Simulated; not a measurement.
**Molecular dynamics of Ca₆Ag₅As₆**

The input (input.yaml):

```yaml
accuracy: low
crystal:
  lattice:
    - [7.275303, 0.0, 0.0]
    - [-3.637651, 6.300597, 0.0]
    - [0.0, 0.0, 8.663629]
  atoms:
    - { symbol: Ca, position: [-0.00610336, 0.5730124, 0.22906787] }
    - { symbol: Ca, position: [0.42780243, 0.41771799, 0.23594215] }
    - { symbol: Ca, position: [0.58703121, 0.00170483, 0.23267566] }
    - { symbol: Ag, position: [0.77494903, 0.78350333, 0.02394418] }
    - { symbol: Ag, position: [0.25034092, -0.02545384, -0.01843538] }
    - { symbol: As, position: [0.03646797, 0.01684785, 0.26132669] }
    - { symbol: As, position: [0.3820163, 0.70195555, 0.00404292] }
    - { symbol: As, position: [0.65650172, 0.33117868, -0.01695344] }
    - { symbol: Ca, position: [-0.02025816, 0.55244063, 0.75515963] }
    - { symbol: Ca, position: [0.38798446, 0.40950926, 0.75008162] }
    - { symbol: Ca, position: [0.59361718, -0.01554373, 0.75490628] }
    - { symbol: Ag, position: [-0.01515619, 0.25212669, 0.52038511] }
    - { symbol: Ag, position: [0.72653026, 0.74174722, 0.47481287] }
    - { symbol: Ag, position: [0.23141875, 0.0117827, 0.51084884] }
    - { symbol: As, position: [0.00267266, -0.0177138, 0.75575104] }
    - { symbol: As, position: [0.31683997, 0.65128416, 0.4966905] }
    - { symbol: As, position: [0.66746267, 0.32929809, 0.5050615] }
basis:
  ecutwfc: 500.0
kpoints:
  mp_grid: { grid: [2, 2, 1] }
hamiltonian:
  xc: r2scan
scf:
  occupations: { method: fermi_dirac, width: 0.05 }
  lower_state_search: "off"
  max_iter: 83
md:
  timestep: 12
  n_steps: 200
  ensemble: nve
  temperature: 650.0
  initial_velocities: maxwell_boltzmann
  seed: 914866
```

Command:

```bash
$ dft run input.yaml --threads 4 --pin off --max-ram 10240MiB --backend cpu --events-out ev --progress --plain --runs-dir out
```

It goes on from the last frame of an earlier run, with new velocities.

Output, in part (step lines):

```
md step     0: t =     0.00 fs  T =   650.0 K  F+E_penalty+E_count = -78150.76798048 eV  E_kin = 1.344304 eV  conserved = -78149.42367649 eV  (10 SCF iters)
md step     1: t =    12.00 fs  T =   658.7 K  F+E_penalty+E_count = -78150.78546979 eV  E_kin = 1.362324 eV  conserved = -78149.42314595 eV  (12 SCF iters)
md step     2: t =    24.00 fs  T =   638.5 K  F+E_penalty+E_count = -78150.73922717 eV  E_kin = 1.320572 eV  conserved = -78149.41865478 eV  (12 SCF iters)
md step     3: t =    36.00 fs  T =   616.2 K  F+E_penalty+E_count = -78150.69091264 eV  E_kin = 1.274401 eV  conserved = -78149.41651167 eV  (10 SCF iters)
md step     4: t =    48.00 fs  T =   600.3 K  F+E_penalty+E_count = -78150.66307130 eV  E_kin = 1.241537 eV  conserved = -78149.42153388 eV  (11 SCF iters)
md step     5: t =    60.00 fs  T =   564.0 K  F+E_penalty+E_count = -78150.58899227 eV  E_kin = 1.166519 eV  conserved = -78149.42247334 eV  (8 SCF iters)
md step     6: t =    72.00 fs  T =   501.5 K  F+E_penalty+E_count = -78150.45352398 eV  E_kin = 1.037211 eV  conserved = -78149.41631293 eV  (8 SCF iters)
md step     7: t =    84.00 fs  T =   452.1 K  F+E_penalty+E_count = -78150.34451808 eV  E_kin = 0.935044 eV  conserved = -78149.40947397 eV  (7 SCF iters)
[... lines left out ...]
```

The steps, from the saved trajectory:

```
time (fs)  T (K)  potential energy less start (eV)  conserved less start (meV/atom)
      0.0    650                             0.000                             0.00
     72.0    502                             0.314                             0.43
    144.0    574                             0.161                             0.21
    216.0    577                             0.159                             0.39
    288.0    526                             0.261                             0.26
    360.0    607                             0.084                            -0.23
    432.0    714                            -0.140                            -0.50
    504.0    497                             0.321                             0.25
    576.0    506                             0.309                             0.59
    648.0    577                             0.158                             0.42
    720.0    512                             0.290                             0.30
    792.0    501                             0.320                             0.69
    864.0    525                             0.269                             0.59
    936.0    492                             0.335                             0.54
   1008.0    532                             0.250                             0.41
   1080.0    529                             0.256                             0.31
   1152.0    559                             0.192                             0.19
   1224.0    599                             0.111                             0.27
   1296.0    413                             0.498                             0.51
   1368.0    639                             0.023                             0.01
   1440.0    657                            -0.016                            -0.11
   1512.0    477                             0.363                             0.34
   1584.0    593                             0.116                            -0.09
   1656.0    617                             0.071                             0.09
   1728.0    401                             0.527                             0.74
   1800.0    582                             0.144                             0.16
   1872.0    597                             0.112                             0.09
   1944.0    515                             0.288                             0.54
   2016.0    573                             0.164                             0.33
   2088.0    470                             0.376                             0.25
   2160.0    608                             0.091                             0.28
   2232.0    543                             0.230                             0.55
   2304.0    468                             0.385                             0.47
   2376.0    648                            -0.001                            -0.31
```

The run went to its last step. The conserved energy stayed within 1 meV per atom of its start (net change 0.49 meV per atom), so the integration is sound. A run of 2.4 ps of so small a system gives no equilibrium averages. Limits of this set-up: coarse k mesh, odd electron count without spin, low accuracy level.

Mean squared displacements from the first frame to the last, about the centre of mass: Ca 0.05 Å², Ag 0.18 Å², As 0.06 Å².

Last frame:

```xyz
17
Lattice="7.2753 0.0000 0.0000 -3.6377 6.3006 0.0000 0.0000 0.0000 8.6636" Properties=species:S:1:pos:R:3
Ca -2.101 3.696 2.029
Ca 1.430 2.572 2.274
Ca 4.307 0.361 2.130
Ag 2.728 4.825 -0.232
Ag 2.012 0.069 0.209
As 0.015 0.000 2.104
As 0.141 4.234 0.155
As 3.393 2.025 -0.065
Ca -2.131 3.620 6.710
Ca 1.371 2.596 6.517
Ca 4.211 0.016 6.486
Ag -0.806 1.645 4.379
Ag 2.956 4.622 4.411
Ag 1.675 -0.189 4.070
As -0.272 0.025 6.561
As -0.109 4.225 4.452
As 3.659 2.030 4.265
```

The run took 22 min on 4 threads of Intel(R) Xeon(R) Platinum 8375C CPU @ 2.90GHz (Ice Lake), with other jobs on the host, peak memory 2.1 GiB.
